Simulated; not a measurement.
# Y2Ni7 (R-3m): from the first guess to the electronic structure, part 3 of 4

Aim: bring Y2Ni7 (R-3m) to zero pressure, then compute its bands, density of states and charges.

DFT r²SCAN, scalar-relativistic, plane waves, PAW (the target; the first runs use scalar-relativistic PBE). Earlier steps stand in the parts before.

## Step 4: Volume 13.833 Å³/atom, shape and atoms relaxed

The input, input.yaml:

```yaml
crystal:
  lattice:
    - [2.4498367926, 1.4144139317, 11.9761356721]
    - [-2.4498367926, 1.4144139317, 11.9761356721]
    - [0.0, -2.8288278633, 11.9761356721]
  atoms:
    - { symbol: "Y", position: [0.0503013269, 0.0503013269, 0.0503013269] }
    - { symbol: "Y", position: [0.8531981826, 0.8531981826, 0.8531981826] }
    - { symbol: "Y", position: [0.9496986731, 0.9496986731, 0.9496986731] }
    - { symbol: "Y", position: [0.1468018174, 0.1468018174, 0.1468018174] }
    - { symbol: Ni, position: [0.2783859153, 0.2783859153, 0.2783859153], spin: 0.4 }
    - { symbol: Ni, position: [0.6120162085, 0.6120162085, 0.6120162085], spin: 0.4 }
    - { symbol: Ni, position: [0.6091273623, 0.1087384073, 0.6091273623], spin: 0.33 }
    - { symbol: Ni, position: [0.3879837915, 0.3879837915, 0.3879837915], spin: 0.4 }
    - { symbol: Ni, position: [0.5, 0.5, 0.0], spin: 0.56 }
    - { symbol: Ni, position: [0.8912615927, 0.3908726377, 0.3908726377], spin: 0.33 }
    - { symbol: Ni, position: [0.5, 0.5, 0.5], spin: 0.21 }
    - { symbol: Ni, position: [0.1087384073, 0.6091273623, 0.6091273623], spin: 0.33 }
    - { symbol: Ni, position: [0.7216140847, 0.7216140847, 0.7216140847], spin: 0.4 }
    - { symbol: Ni, position: [0.3908726377, 0.8912615927, 0.3908726377], spin: 0.33 }
    - { symbol: Ni, position: [0.6091273623, 0.6091273623, 0.1087384073], spin: 0.33 }
    - { symbol: Ni, position: [0.5, 0.0, 0.5], spin: 0.56 }
    - { symbol: Ni, position: [0.0, 0.5, 0.5], spin: 0.56 }
    - { symbol: Ni, position: [0.3908726377, 0.3908726377, 0.8912615927], spin: 0.33 }
basis:
  ecutwfc: 500
  ecutrho_ratio: 4
kpoints:
  mp_grid: { grid: [8, 8, 8] }
hamiltonian:
  xc: r2scan
scf:
  occupations: { method: gaussian, width: 0.05 }
output:
  forces: true
  stress: true
  eigenvalues: true
  populations: true
magnetization:
  spin_polarized: true
relax:
  f_tol: 0.01
  max_steps: 40
  cell: { stress_tol: 0.1, fix: [volume] }
```

Launch:

```
dft run input.yaml --threads 8 --pin off --max-ram 22528MiB --backend cpu --events-out ev --progress --plain --runs-dir out
```

The log of the run, shortened:

```text
Warning: RAYON_NUM_THREADS=8 ignored (pool sized by the plan → 8); use --threads N
[...]
Pseudopotentials: kind: paw
Pseudopotential: Y, paw, valence charge 11, recommended cutoff 500 eV (meta_gga), Y.paw
Pseudopotential: Ni, paw, valence charge 18, recommended cutoff 500 eV (meta_gga), Ni.paw
Functional definition: r2SCAN
[...]
Crystal: 18 atoms, lattice volume = 248.990 Å³
[...]
     4     Ni     17.7939     0.3324
     5     Ni     17.7877     0.3332
     6     Ni     17.7764     0.2678
     7     Ni     17.7877     0.3332
     8     Ni     17.7808     0.4700
     9     Ni     17.7764     0.2678
    10     Ni     17.7443     0.1803
    11     Ni     17.7764     0.2678
    12     Ni     17.7939     0.3324
    13     Ni     17.7764     0.2678
    14     Ni     17.7764     0.2678
    15     Ni     17.7808     0.4700
    16     Ni     17.7808     0.4700
    17     Ni     17.7764     0.2678
  spilling = 0.010050 (of n_electrons = 296.000000)
```

It took 16 min on 8 threads of Arm Neoverse V1, shared host; peak memory 6.5 GiB.

How the relaxation went:

| step | energy from step 1 (meV/atom) | largest force component (eV/Å) | pressure (GPa) | volume (Å³/atom) |
| --- | --- | --- | --- | --- |
| 1 | 0.0 | 0.039 | -0.18 | 13.833 |
| 2 | 0.0 | 0.042 | -0.23 | 13.833 |
| 3 | -0.1 | 0.020 | -0.22 | 13.833 |
| 4 | -0.1 | 0.004 | -0.23 | 13.833 |
| 5 | -0.1 | 0.004 | -0.23 | 13.833 |

Step 1 is the start. Step 5 repeats the geometry before it on a plane-wave basis chosen anew for the final cell, which leaves the energy as it was.

This gives: volume 13.833 Å³/atom, pressure -0.23 GPa, a metal on this mesh, moments in the atoms' spheres Y -0.06; Ni 0.34, 0.28, 0.48, 0.18 μB.

## Step 5: Stepping to 13.812 Å³/atom, shape and atoms relaxed

The input, input.yaml:

```yaml
crystal:
  lattice:
    - [2.4482726847, 1.4135108936, 11.9732023597]
    - [-2.4482726847, 1.4135108936, 11.9732023597]
    - [0.0, -2.8270217871, 11.9732023597]
  atoms:
    - { symbol: "Y", position: [0.0504371393, 0.0504371393, 0.0504371393] }
    - { symbol: "Y", position: [0.8530685472, 0.8530685472, 0.8530685472] }
    - { symbol: "Y", position: [0.9495628607, 0.9495628607, 0.9495628607] }
    - { symbol: "Y", position: [0.1469314528, 0.1469314528, 0.1469314528] }
    - { symbol: Ni, position: [0.2783335168, 0.2783335168, 0.2783335168], spin: 0.37 }
    - { symbol: Ni, position: [0.6119263055, 0.6119263055, 0.6119263055], spin: 0.37 }
    - { symbol: Ni, position: [0.6094470086, 0.108672262, 0.6094470086], spin: 0.31 }
    - { symbol: Ni, position: [0.3880736945, 0.3880736945, 0.3880736945], spin: 0.37 }
    - { symbol: Ni, position: [0.5, 0.5, 0.0], spin: 0.53 }
    - { symbol: Ni, position: [0.891327738, 0.3905529914, 0.3905529914], spin: 0.31 }
    - { symbol: Ni, position: [0.5, 0.5, 0.5], spin: 0.2 }
    - { symbol: Ni, position: [0.108672262, 0.6094470086, 0.6094470086], spin: 0.31 }
    - { symbol: Ni, position: [0.7216664832, 0.7216664832, 0.7216664832], spin: 0.37 }
    - { symbol: Ni, position: [0.3905529914, 0.891327738, 0.3905529914], spin: 0.31 }
    - { symbol: Ni, position: [0.6094470086, 0.6094470086, 0.108672262], spin: 0.31 }
    - { symbol: Ni, position: [0.5, 0.0, 0.5], spin: 0.53 }
    - { symbol: Ni, position: [0.0, 0.5, 0.5], spin: 0.53 }
    - { symbol: Ni, position: [0.3905529914, 0.3905529914, 0.891327738], spin: 0.31 }
basis:
  ecutwfc: 500
  ecutrho_ratio: 4
kpoints:
  mp_grid: { grid: [8, 8, 8] }
hamiltonian:
  xc: r2scan
scf:
  occupations: { method: gaussian, width: 0.05 }
output:
  forces: true
  stress: true
  eigenvalues: true
  populations: true
magnetization:
  spin_polarized: true
relax:
  f_tol: 0.01
  max_steps: 40
  cell: { stress_tol: 0.1, fix: [volume] }
```

Launch:

```
dft run input.yaml --threads 8 --pin off --max-ram 22528MiB --backend cpu --events-out ev --progress --plain --runs-dir out
```

The log of the run, shortened:

```text
Warning: RAYON_NUM_THREADS=8 ignored (pool sized by the plan → 8); use --threads N
[...]
Pseudopotentials: kind: paw
Pseudopotential: Y, paw, valence charge 11, recommended cutoff 500 eV (meta_gga), Y.paw
Pseudopotential: Ni, paw, valence charge 18, recommended cutoff 500 eV (meta_gga), Ni.paw
Functional definition: r2SCAN
[...]
Crystal: 18 atoms, lattice volume = 248.611 Å³
[...]
     4     Ni     17.7937     0.3314
     5     Ni     17.7875     0.3322
     6     Ni     17.7762     0.2671
     7     Ni     17.7875     0.3322
     8     Ni     17.7807     0.4687
     9     Ni     17.7762     0.2671
    10     Ni     17.7440     0.1798
    11     Ni     17.7762     0.2671
    12     Ni     17.7937     0.3314
    13     Ni     17.7762     0.2671
    14     Ni     17.7762     0.2671
    15     Ni     17.7807     0.4687
    16     Ni     17.7807     0.4687
    17     Ni     17.7762     0.2671
  spilling = 0.010043 (of n_electrons = 296.000000)
```

Wall time 7.8 min (8 threads of Arm Neoverse V1, shared host); peak memory 6.5 GiB.

Relaxation path:

| step | energy from step 1 (meV/atom) | largest force component (eV/Å) | pressure (GPa) | volume (Å³/atom) |
| --- | --- | --- | --- | --- |
| 1 | 0.0 | 0.006 | 0.00 | 13.812 |
| 2 | 0.0 | 0.006 | 0.00 | 13.812 |

Step 1 is the start. Step 2 repeats the geometry before it on a plane-wave basis chosen anew for the final cell, which leaves the energy as it was.

This gives: volume 13.812 Å³/atom, pressure 0.00 GPa, a metal on this mesh, moments in the atoms' spheres Y -0.06; Ni 0.34, 0.28, 0.48, 0.18 μB.

## Step 6: Pressure against volume so far

| step | level | mesh | relaxed | volume (Å³/atom) | pressure (GPa) |
| --- | --- | --- | --- | --- | --- |
| 2 | PBE | 6×6×6 | all | 14.210 | 0.10 |
| 3 | r²SCAN | 8×8×8 | shape, atoms | 14.210 | -3.98 |
| 4 | r²SCAN | 8×8×8 | shape, atoms | 13.833 | -0.23 |
| 5 | r²SCAN | 8×8×8 | shape, atoms | 13.812 | 0.00 |

How the cell compares, before and after:

| cell as typed | before | after | change |
| --- | --- | --- | --- |
| a (Å) | 12.369 | 12.302 | -0.5 % |
| b (Å) | 12.369 | 12.302 | -0.5 % |
| c (Å) | 12.369 | 12.302 | -0.5 % |
| α (°) | 23.03 | 22.96 | -0.07° |
| β (°) | 23.03 | 22.96 | -0.07° |
| γ (°) | 23.03 | 22.96 | -0.07° |
| volume (Å³/atom) | 14.119 | 13.812 | -2.2 % |
| shortest distance (Å) | 2.427 | 2.404 | -0.9 % |
| space group | R-3m | R-3m | same |

(Continued in part 4 of 4.)
